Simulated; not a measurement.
**GaLiH₂ (triplet): correlated methods under varied settings**

What do other methods and options give for GaLiH₂ (triplet) at this geometry, and how long do they take?

The runs use an electronic-structure code, Gaussian basis; the settings change from run to run.

39 further runs of the same task are left out: 15 for a known fault of the program, 8 that didn't finish, 16 set aside as unsound or not needed. Runs told in other sessions of the task aren't counted.

## (1) The geometry

The geometry is a PBE0/def2-TZVP stationary point (not a proven minimum). No spin-orbit coupling is included. The filled d shell of Ga may be among the frozen orbitals whatever the setting's name suggests.

4 atoms, charge 0, spin multiplicity 3.

Atoms are counted from 1 here; the program's logs count them from 0.

Bond lengths: Ga1–Li2 2.341 Å, Ga1–H3 1.647 Å, Ga1–H4 1.647 Å, Li2–H3 1.857 Å, Li2–H4 1.857 Å. Angles: Li2–Ga1–H3 52.0°, Li2–Ga1–H4 52.0°, H3–Ga1–H4 101.2°, Ga1–Li2–H3 44.4°, Ga1–Li2–H4 44.4°, H3–Li2–H4 86.5°, Ga1–H3–Li2 83.6°, Ga1–H4–Li2 83.6°.

## (2) BCCD on ROHF/6-31G

The input, in.yaml:

```yaml
crystal:
  periodic: [false, false, false]
  atoms:
    - {symbol: Ga, position_ang: [-0.000932, 0.000000, 0.232544]}
    - {symbol: Li, position_ang: [-0.057897, -0.000001, -2.107496]}
    - {symbol: H, position_ang: [0.231589, -1.272323, -0.786532]}
    - {symbol: H, position_ang: [0.231589, 1.272322, -0.786533]}
basis:
  gaussian: {orbitals: 6-31G}
magnetization: {spin_polarized: false, initial_magnetization: 2}
correlation: {method: bccd, electrons: outside_noble_gas, diis_vectors: 4}
scf: {lower_state_search: off}
```

Launch:

```
$ dft run in.yaml --threads 1 --pin off --events-out ev --progress --plain --max-ram 2393MiB
```

What it wrote, cut to the lines that bear on the results:

```text
Functional definition: HF
  name "HF"
  cite "Fock, Z. Phys. 61, 126 (1930) doi:10.1007/BF01340294"
  parent pbe
[...]
440 factors; integrals over basis functions are off by at most 5.0e-4 eV
[...]
mean field -52557.83882906 eV, -1931.4649519852 hartree, gradient 1.1e-6 eV, S^2 2.000000; 0 other end points of the search recorded, 0 dependent functions left out
15 core orbitals not correlated: weight in the atoms' cores, before any rotation towards them, 0.995 or more for the frozen orbitals, at most 0.003 for the correlated occupied ones
reference -52557.83882906 eV, -1931.4649519852 hartree; 4, 2 occupied and 23, 25 virtual orbitals, 440 factors
second order -0.98882096 eV of doubles, -0.01473797 eV of singles
cycle   1  -1.27300215 eV  change   -2.7e-1 eV  update   5.1e-2
[...]
cycle  12  -1.41217211 eV  change    1.2e-6 eV  update   6.0e-6
Total energy: -52559.25100116 eV, -1931.5168483529 hartree
Checks for a lower state left out: stability, starts, cluster_reference, orbital_swaps, neighbouring_geometries, increment
```

Wall time 0.63 s (1 thread of AMD EPYC 9B14, shared host).

From the report: correlation -1.4122 eV; largest double amplitude 0.03.

## (3) CCSD(T) on UHF/STO-3G

The input, in.yaml:

```yaml
crystal:
  periodic: [false, false, false]
  atoms:
    - {symbol: Ga, position_ang: [-0.000932, 0.000000, 0.232544]}
    - {symbol: Li, position_ang: [-0.057897, -0.000001, -2.107496]}
    - {symbol: H, position_ang: [0.231589, -1.272323, -0.786532]}
    - {symbol: H, position_ang: [0.231589, 1.272322, -0.786533]}
basis:
  gaussian: {orbitals: STO-3G, fitting: {mean_field: def2-universal-jkfit}, point_charges: [{charge: -0.50, position_ang: [3.000, -0.680, -0.817]}]}
magnetization: {spin_polarized: true, initial_magnetization: 2}
hamiltonian: {pseudopotentials: {relativity: none}}
correlation: {method: ccsd_t, electrons: valence}
scf: {lower_state_search: off}
```

Launched as before.

What it wrote, cut to the lines that bear on the results:

```text
Functional definition: HF
  name "HF"
  cite "Fock, Z. Phys. 61, 126 (1930) doi:10.1007/BF01340294"
  parent pbe
[...]
353 factors; integrals over basis functions are off by at most 1.6e-2 eV
[...]
mean field -51958.76037827 eV, -1909.4492249886 hartree, gradient 1.7e-6 eV, S^2 2.007142; 0 other end points of the search recorded, 0 dependent functions left out
9 core orbitals not correlated: weight in the atoms' cores, before any rotation towards them, 0.999 or more for the frozen orbitals, at most 0.001 for the correlated occupied ones
reference -51958.76037827 eV, -1909.4492249886 hartree; 10, 8 occupied and 6, 8 virtual orbitals, 353 factors
second order -1.09762161 eV of doubles, -0.00000000 eV of singles
cycle   1  -1.38923168 eV  change   -2.9e-1 eV  update   6.4e-2
[...]
cycle 168  -1.57649245 eV  change   -2.6e-7 eV  update   2.8e-6
perturbative correction -0.04055622 eV, -0.0014904137 hartree
Total energy: -51960.37742694 eV, -1909.5086504314 hartree
Checks for a lower state left out: stability, starts, cluster_reference, orbital_swaps, neighbouring_geometries, increment
```

It took 1.4 s on 1 thread of AMD EPYC 9B14, shared host.

From the report: ⟨S²⟩ of the determinant 2.007 (pure triplet: 2.00); correlation -1.6170 eV; T1 0.044; largest double amplitude 0.07.

## (4) CCSD(T) on UHF/6-31G

The input, in.yaml:

```yaml
crystal:
  periodic: [false, false, false]
  atoms:
    - {symbol: Ga, position_ang: [-0.000932, 0.000000, 0.232544]}
    - {symbol: Li, position_ang: [-0.057897, -0.000001, -2.107496]}
    - {symbol: H, position_ang: [0.231589, -1.272323, -0.786532]}
    - {symbol: H, position_ang: [0.231589, 1.272322, -0.786533]}
basis:
  gaussian: {orbitals: 6-31G, fitting: {mean_field: def2-universal-jkfit}}
magnetization: {spin_polarized: true, initial_magnetization: 2}
hamiltonian: {pseudopotentials: {relativity: none}}
correlation: {method: ccsd_t, electrons: valence, diis_vectors: 2}
```

Same command.

What it wrote, cut to the lines that bear on the results:

```text
Functional definition: HF
  name "HF"
  cite "Fock, Z. Phys. 61, 126 (1930) doi:10.1007/BF01340294"
  parent pbe
[...]
353 factors; integrals over basis functions are off by at most 8.8e-2 eV
[...]
mean field -52557.86700302 eV, -1931.4659873593 hartree, gradient 7.3e-6 eV, S^2 2.005017; 2 other end points of the search recorded, 0 dependent functions left out
determinant -52557.86700302 eV, -1931.4659873593 hartree, with singles and doubles -52563.44803764 eV, -1931.6710865987 hartree
determinant -52556.43102120 eV, -1931.4132160007 hartree, with singles and doubles -52562.01551924 eV, -1931.6184425182 hartree
determinant -52554.95752019 eV, -1931.3590658372 hartree, with singles and doubles -52560.56561355 eV, -1931.5651594669 hartree
9 core orbitals not correlated: weight in the atoms' cores, before any rotation towards them, 1.000 or more for the frozen orbitals, at most 0.000 for the correlated occupied ones
reference -52557.86700302 eV, -1931.4659873593 hartree; 10, 8 occupied and 23, 25 virtual orbitals, 353 factors
second order -5.61961865 eV of doubles, -0.00000000 eV of singles
cycle   1  -5.58094394 eV  change    9.1e-5 eV  update   1.3e-3
[...]
cycle   8  -5.58119308 eV  change   -4.4e-6 eV  update   1.9e-5
perturbative correction -0.08078878 eV, -0.0029689330 hartree
Total energy: -52563.52898488 eV, -1931.6740613548 hartree
```

It took 1.5 s on 1 thread of AMD EPYC 9B14, shared host.

From the report: ⟨S²⟩ of the determinant 2.005 (pure triplet: 2.00); correlation -5.6620 eV; T1 0.013; largest double amplitude 0.03.

## (5) MRCISD+Q(2,5)/6-31G

The input, in.yaml:

```yaml
crystal:
  periodic: [false, false, false]
  atoms:
    - {symbol: Ga, position_ang: [-0.000932, 0.000000, 0.232544]}
    - {symbol: Li, position_ang: [-0.057897, -0.000001, -2.107496]}
    - {symbol: H, position_ang: [0.231589, -1.272323, -0.786532]}
    - {symbol: H, position_ang: [0.231589, 1.272322, -0.786533]}
basis:
  gaussian: {orbitals: 6-31G}
magnetization: {spin_polarized: false, initial_magnetization: 2}
correlation: {method: fic_mrcisd_q, electrons: outside_noble_gas, active_space: {window: {electrons: 2, orbitals: 5}}}
```

Launched as before.

What it wrote, cut to the lines that bear on the results:

```text
Functional definition: HF
  name "HF"
  cite "Fock, Z. Phys. 61, 126 (1930) doi:10.1007/BF01340294"
  parent pbe
[...]
440 factors; integrals over basis functions are off by at most 5.0e-4 eV
[...]
mean field -52557.83882906 eV, -1931.4649519852 hartree, gradient 1.1e-6 eV, S^2 2.000000; 0 other end points of the search recorded, 0 dependent functions left out
reference -52557.83882906 eV, -1931.4649519852 hartree; 19, 17 occupied and 23, 25 virtual orbitals, 440 factors
state -52557.88483203 eV, -1931.4666425632 hartree
contracted CI cycle   1: correlation 0.00000000 eV, 0.0000000000 hartree, residual 7.39e0 eV
contracted CI cycle   2: correlation -1.27671260 eV, -0.0469183227 hartree, residual 1.42e0 eV
contracted CI cycle   3: correlation -1.33161913 eV, -0.0489361004 hartree, residual 4.11e-1 eV
contracted CI cycle   4: correlation -1.33514028 eV, -0.0490655003 hartree, residual 8.34e-2 eV
contracted CI cycle   5: correlation -1.33533105 eV, -0.0490725110 hartree, residual 2.63e-2 eV
contracted CI cycle   6: correlation -1.33534947 eV, -0.0490731880 hartree, residual 8.02e-3 eV
contracted CI cycle   7: correlation -1.33535118 eV, -0.0490732509 hartree, residual 2.26e-3 eV
contracted CI cycle   8: correlation -1.33535131 eV, -0.0490732555 hartree, residual 5.71e-4 eV
state -52557.88483203 eV, -1931.4666425632 hartree; corrected -52559.28143893 eV, -1931.5179669201 hartree
WARN: 1 active orbitals are nearly empty or full. The corrections depend on them more than the energy does, and are more stable in an active space without them
Total energy: -52559.28143893 eV, -1931.5179669201 hartree
```

It took 1.5 s on 1 thread of AMD EPYC 9B14, shared host.

From the report: 25 determinants; active occupations 1.00, 1.00, 0.00, 0.00, 0.00. The report marks this result as in doubt.

## (6) BCCD(T) on ROHF/6-31G

in.yaml: that of step 5 with these lines changed.

```diff
@@ -10,2 +10,3 @@
 magnetization: {spin_polarized: false, initial_magnetization: 2}
-correlation: {method: fic_mrcisd_q, electrons: outside_noble_gas, active_space: {window: {electrons: 2, orbitals: 5}}}
+correlation: {method: bccd_t, electrons: outside_noble_gas}
+scf: {lower_state_search: off}
```

The command is unchanged.

What it wrote, cut to the lines that bear on the results:

```text
Functional definition: HF
  name "HF"
  cite "Fock, Z. Phys. 61, 126 (1930) doi:10.1007/BF01340294"
  parent pbe
[...]
440 factors; integrals over basis functions are off by at most 5.0e-4 eV
[...]
mean field -52557.83882906 eV, -1931.4649519852 hartree, gradient 1.1e-6 eV, S^2 2.000000; 0 other end points of the search recorded, 0 dependent functions left out
15 core orbitals not correlated: weight in the atoms' cores, before any rotation towards them, 0.995 or more for the frozen orbitals, at most 0.003 for the correlated occupied ones
reference -52557.83882906 eV, -1931.4649519852 hartree; 4, 2 occupied and 23, 25 virtual orbitals, 440 factors
second order -0.98882096 eV of doubles, -0.01473797 eV of singles
cycle   1  -1.27300215 eV  change   -2.7e-1 eV  update   5.1e-2
[...]
cycle  11  -1.41217609 eV  change   -4.0e-6 eV  update   5.6e-6
perturbative correction -0.02661736 eV, -0.0009781700 hartree
Total energy: -52559.27762251 eV, -1931.5178266694 hartree
Checks for a lower state left out: stability, starts, cluster_reference, orbital_swaps, neighbouring_geometries, increment
```

Wall time 0.72 s (1 thread of AMD EPYC 9B14, shared host).

From the report: correlation -1.4388 eV; largest double amplitude 0.03.

## (7) CCSDT/cc-pVDZ

in.yaml: that of step 6 with these lines changed.

```diff
@@ -8,5 +8,5 @@
 basis:
-  gaussian: {orbitals: 6-31G}
-magnetization: {spin_polarized: false, initial_magnetization: 2}
-correlation: {method: bccd_t, electrons: outside_noble_gas}
-scf: {lower_state_search: off}
+  gaussian: {orbitals: cc-pVDZ}
+magnetization: {spin_polarized: true, initial_magnetization: 2}
+hamiltonian: {xc: {name: B3LYP}}
+correlation: {method: ccsdt, electrons: outside_noble_gas}
```

Same command.

What it wrote, cut to the lines that bear on the results:

```text
Functional definition: B3LYP
  name "B3LYP"
  cite "Stephens, Devlin, Chabalowski & Frisch, J. Phys. Chem. 98, 11623 (1994) doi:10.1021/j100096a001"
  cite "Becke, Phys. Rev. A 38, 3098 (1988) doi:10.1103/PhysRevA.38.3098"
  cite "Lee, Yang & Parr, Phys. Rev. B 37, 785 (1988) doi:10.1103/PhysRevB.37.785"
  cite "Vosko, Wilk & Nusair, Can. J. Phys. 58, 1200 (1980) doi:10.1139/p80-159"
[...]
1005 factors; integrals over basis functions are off by at most 1.8e-7 eV
[...]
mean field -52613.92001883 eV, -1933.5258976961 hartree, gradient 6.2e-6 eV, S^2 2.001452; 2 other end points of the search recorded, 0 dependent functions left out
15 core orbitals not correlated: weight in the atoms' cores, before any rotation towards them, 0.998 or more for the frozen orbitals, at most 0.001 for the correlated occupied ones
reference -52565.75701474 eV, -1931.7559399419 hartree; 4, 2 occupied and 32, 34 virtual orbitals, 1005 factors
second order -1.95452392 eV of doubles, -0.15953332 eV of singles
cycle   1  -2.49303358 eV  change   -3.8e-1 eV  update   5.6e-2
[...]
cycle  16  -2.70345064 eV  change    3.4e-8 eV  update   1.6e-7
Total energy: -52568.46046538 eV, -1931.8552899205 hartree
```

It took 4.9 s on 1 thread of AMD EPYC 9B14, shared host.

From the report: ⟨S²⟩ of the determinant 2.001 (pure triplet: 2.00); correlation -2.7035 eV; T1 0.036; largest double amplitude 0.04. The orbitals are Kohn-Sham ones, so correlation energy and T1 don't compare with those on Hartree-Fock orbitals.

## (8) NEVPT2(2,4)/6-31G

The input, in.yaml:

```yaml
crystal:
  periodic: [false, false, false]
  atoms:
    - {symbol: Ga, position_ang: [-0.000932, 0.000000, 0.232544]}
    - {symbol: Li, position_ang: [-0.057897, -0.000001, -2.107496]}
    - {symbol: H, position_ang: [0.231589, -1.272323, -0.786532]}
    - {symbol: H, position_ang: [0.231589, 1.272322, -0.786533]}
basis:
  gaussian: {orbitals: 6-31G}
magnetization: {spin_polarized: false, initial_magnetization: 2}
correlation: {method: sc_nevpt2, electrons: valence, active_space: {window: {electrons: 2, orbitals: 4}}}
output: {forces: true}
```

Same command.

What it wrote, cut to the lines that bear on the results:

```text
Functional definition: HF
  name "HF"
  cite "Fock, Z. Phys. 61, 126 (1930) doi:10.1007/BF01340294"
  parent pbe
[...]
440 factors; integrals over basis functions are off by at most 5.0e-4 eV
[...]
mean field -52557.83882906 eV, -1931.4649519852 hartree, gradient 1.1e-6 eV, S^2 2.000000; 0 other end points of the search recorded, 0 dependent functions left out
reference -52557.83882906 eV, -1931.4649519852 hartree; 19, 17 occupied and 23, 25 virtual orbitals, 440 factors
state -52557.88483203 eV, -1931.4666425632 hartree
state -52557.88483203 eV, -1931.4666425632 hartree; corrected -52563.54521126 eV, -1931.6746576633 hartree
[...]
WARN: the results are in doubt because close orbitals or states may skew the forces
Total energy: -52563.54521126 eV, -1931.6746576633 hartree
Atom 0 at    -0.000932     0.000000     0.232544 Å, force    -0.052490     0.000000     0.688536 eV/Å
Atom 1 at    -0.057897    -0.000001    -2.107496 Å, force    -0.063989    -0.000000    -0.660258 eV/Å
Atom 2 at     0.231589    -1.272323    -0.786532 Å, force     0.058239    -0.089948    -0.014139 eV/Å
Atom 3 at     0.231589     1.272322    -0.786533 Å, force     0.058239     0.089948    -0.014139 eV/Å
Dipole moment:     0.003378    -0.000000    -0.998324 e Å
In doubt: close orbitals or states may skew the forces
```

Run time: 1.4 s. Hardware: 1 thread of AMD EPYC 9B14, shared host.

From the report: 16 determinants; active occupations 1.00, 1.00, 0.00, 0.00. The program marks this result as in doubt; its last lines say why.

## (9) MP2 on UHF/def2-SVP

The input, in.yaml:

```yaml
crystal:
  periodic: [false, false, false]
  atoms:
    - {symbol: Ga, position_ang: [-0.000932, 0.000000, 0.232544]}
    - {symbol: Li, position_ang: [-0.057897, -0.000001, -2.107496]}
    - {symbol: H, position_ang: [0.231589, -1.272323, -0.786532]}
    - {symbol: H, position_ang: [0.231589, 1.272322, -0.786533]}
basis:
  gaussian: {orbitals: def2-SVP}
magnetization: {spin_polarized: true, initial_magnetization: 2}
hamiltonian: {pseudopotentials: {relativity: scalar}}
correlation: {method: mp2, electrons: outside_noble_gas}
output: {forces: true}
```

Launched as before.

What it wrote, cut to the lines that bear on the results:

```text
Functional definition: HF
  name "HF"
  cite "Fock, Z. Phys. 61, 126 (1930) doi:10.1007/BF01340294"
  parent pbe
[...]
554 factors; integrals over basis functions are off by at most 8.0e-4 eV
[...]
mean field -52969.81325512 eV, -1946.6047328967 hartree, gradient 3.2e-6 eV, S^2 2.005560; 0 other end points of the search recorded, 0 dependent functions left out
15 core orbitals not correlated: weight in the atoms' cores, before any rotation towards them, 0.998 or more for the frozen orbitals, at most 0.002 for the correlated occupied ones
reference -52969.81325512 eV, -1946.6047328967 hartree; 4, 2 occupied and 32, 34 virtual orbitals, 554 factors
second order -1.76449877 eV of doubles, -0.00000000 eV of singles
[...]
Total energy: -52971.57775389 eV, -1946.6695770305 hartree
Relativity: scalar
Atom 0 at    -0.000932     0.000000     0.232544 Å, force     0.015824     0.000000     0.232525 eV/Å
Atom 1 at    -0.057897    -0.000001    -2.107496 Å, force     0.021740    -0.000000    -0.143273 eV/Å
Atom 2 at     0.231589    -1.272323    -0.786532 Å, force    -0.018782     0.116351    -0.044626 eV/Å
Atom 3 at     0.231589     1.272322    -0.786533 Å, force    -0.018782    -0.116351    -0.044626 eV/Å
Dipole moment:    -0.005367    -0.000000    -1.075813 e Å
```

It took 0.75 s on 1 thread of AMD EPYC 9B14, shared host.

From the report: ⟨S²⟩ of the determinant 2.006 (pure triplet: 2.00).

## (10) BCCD(T) on ROHF/6-31G

The input, in.yaml:

```yaml
crystal:
  periodic: [false, false, false]
  atoms:
    - {symbol: Ga, position_ang: [-0.000932, 0.000000, 0.232544]}
    - {symbol: Li, position_ang: [-0.057897, -0.000001, -2.107496]}
    - {symbol: H, position_ang: [0.231589, -1.272323, -0.786532]}
    - {symbol: H, position_ang: [0.231589, 1.272322, -0.786533]}
basis:
  gaussian: {orbitals: 6-31G}
magnetization: {spin_polarized: false, initial_magnetization: 2}
correlation: {method: bccd_t, electrons: outside_noble_gas}
scf: {lower_state_search: off}
output: {forces: true}
```

Launched as before.

What it wrote, cut to the lines that bear on the results:

```text
Functional definition: HF
  name "HF"
  cite "Fock, Z. Phys. 61, 126 (1930) doi:10.1007/BF01340294"
  parent pbe
[...]
440 factors; integrals over basis functions are off by at most 5.0e-4 eV
[...]
mean field -52557.83882906 eV, -1931.4649519852 hartree, gradient 1.1e-6 eV, S^2 2.000000; 0 other end points of the search recorded, 0 dependent functions left out
15 core orbitals not correlated: weight in the atoms' cores, before any rotation towards them, 0.995 or more for the frozen orbitals, at most 0.003 for the correlated occupied ones
reference -52557.83882906 eV, -1931.4649519852 hartree; 4, 2 occupied and 23, 25 virtual orbitals, 440 factors
second order -0.98882096 eV of doubles, -0.01473797 eV of singles
cycle   1  -1.27300215 eV  change   -2.7e-1 eV  update   5.1e-2
[...]
cycle  13  -1.41217235 eV  change    5.2e-7 eV  update   6.3e-7
perturbative correction -0.02661715 eV, -0.0009781620 hartree
[...]
Total energy: -52559.27761855 eV, -1931.5178265239 hartree
Atom 0 at    -0.000932     0.000000     0.232544 Å, force    -0.118889     0.000000     1.070595 eV/Å
Atom 1 at    -0.057897    -0.000001    -2.107496 Å, force    -0.066955    -0.000000    -0.746921 eV/Å
Atom 2 at     0.231589    -1.272323    -0.786532 Å, force     0.092922    -0.321412    -0.161837 eV/Å
Atom 3 at     0.231589     1.272322    -0.786533 Å, force     0.092922     0.321412    -0.161837 eV/Å
Dipole moment:     0.020365    -0.000000    -0.983832 e Å
Checks for a lower state left out: starts, cluster_reference, orbital_swaps, neighbouring_geometries, increment
```

Wall time 1.4 s (1 thread of AMD EPYC 9B14, shared host).

From the report: correlation -1.4388 eV; largest double amplitude 0.03.

## (11) The runs in one table

Where basis and cores are those of an earlier FCI/6-31G run (-52559.2887 eV), and the records show the same count of frozen orbitals and kind of state, the miss against it is given; a blank cell means that this couldn't be shown. † marks a result that the program doubts.

| level | correlated | functions | energy (eV) | from FCI (meV) | time |
| --- | --- | --- | --- | --- | --- |
| BCCD on ROHF/6-31G | outside noble gas | 42 | -52559.2510 | 37.7 | 0.63 s |
| CCSD(T) on UHF/STO-3G (beside a point charge) | valence | 25 | -51960.3774 |  | 1.4 s |
| CCSD(T) on UHF/6-31G | valence | 42 | -52563.5290 |  | 1.5 s |
| MRCISD+Q(2,5)/6-31G † | outside noble gas | 42 | -52559.2814 | 7.2 | 1.5 s |
| BCCD(T) on ROHF/6-31G | outside noble gas | 42 | -52559.2776 | 11.0 | 0.72 s |
| CCSDT/cc-pVDZ (on B3LYP orbitals) | outside noble gas | 51 | -52568.4605 |  | 4.9 s |
| NEVPT2(2,4)/6-31G † | valence | 42 | -52563.5452 |  | 1.4 s |
| MP2 on UHF/def2-SVP (relativity set) | outside noble gas | 51 | -52971.5778 |  | 0.75 s |
| BCCD(T) on ROHF/6-31G | outside noble gas | 42 | -52559.2776 | 11.0 | 1.4 s |

## (12) Summary of results

| quantity | value |
| --- | --- |
| runs | 9 |
| quickest | BCCD on ROHF/6-31G, 0.63 s |
| slowest | CCSDT/cc-pVDZ (on B3LYP orbitals), 4.9 s |

What this shows: Total energies in different bases, with other cores or another treatment of relativity can't be set against each other. «valence» and «outside noble gas» are the program's key words; the logs give how many orbitals each freezes, and for Ga to Kr the 3d shell needn't follow the word's plain sense. CCSDT/cc-pVDZ (on B3LYP orbitals) took 8 times as long as BCCD on ROHF/6-31G; the jobs differ in more than the method. Among the correlated runs with a miss given, it spans +7 to +38 meV.
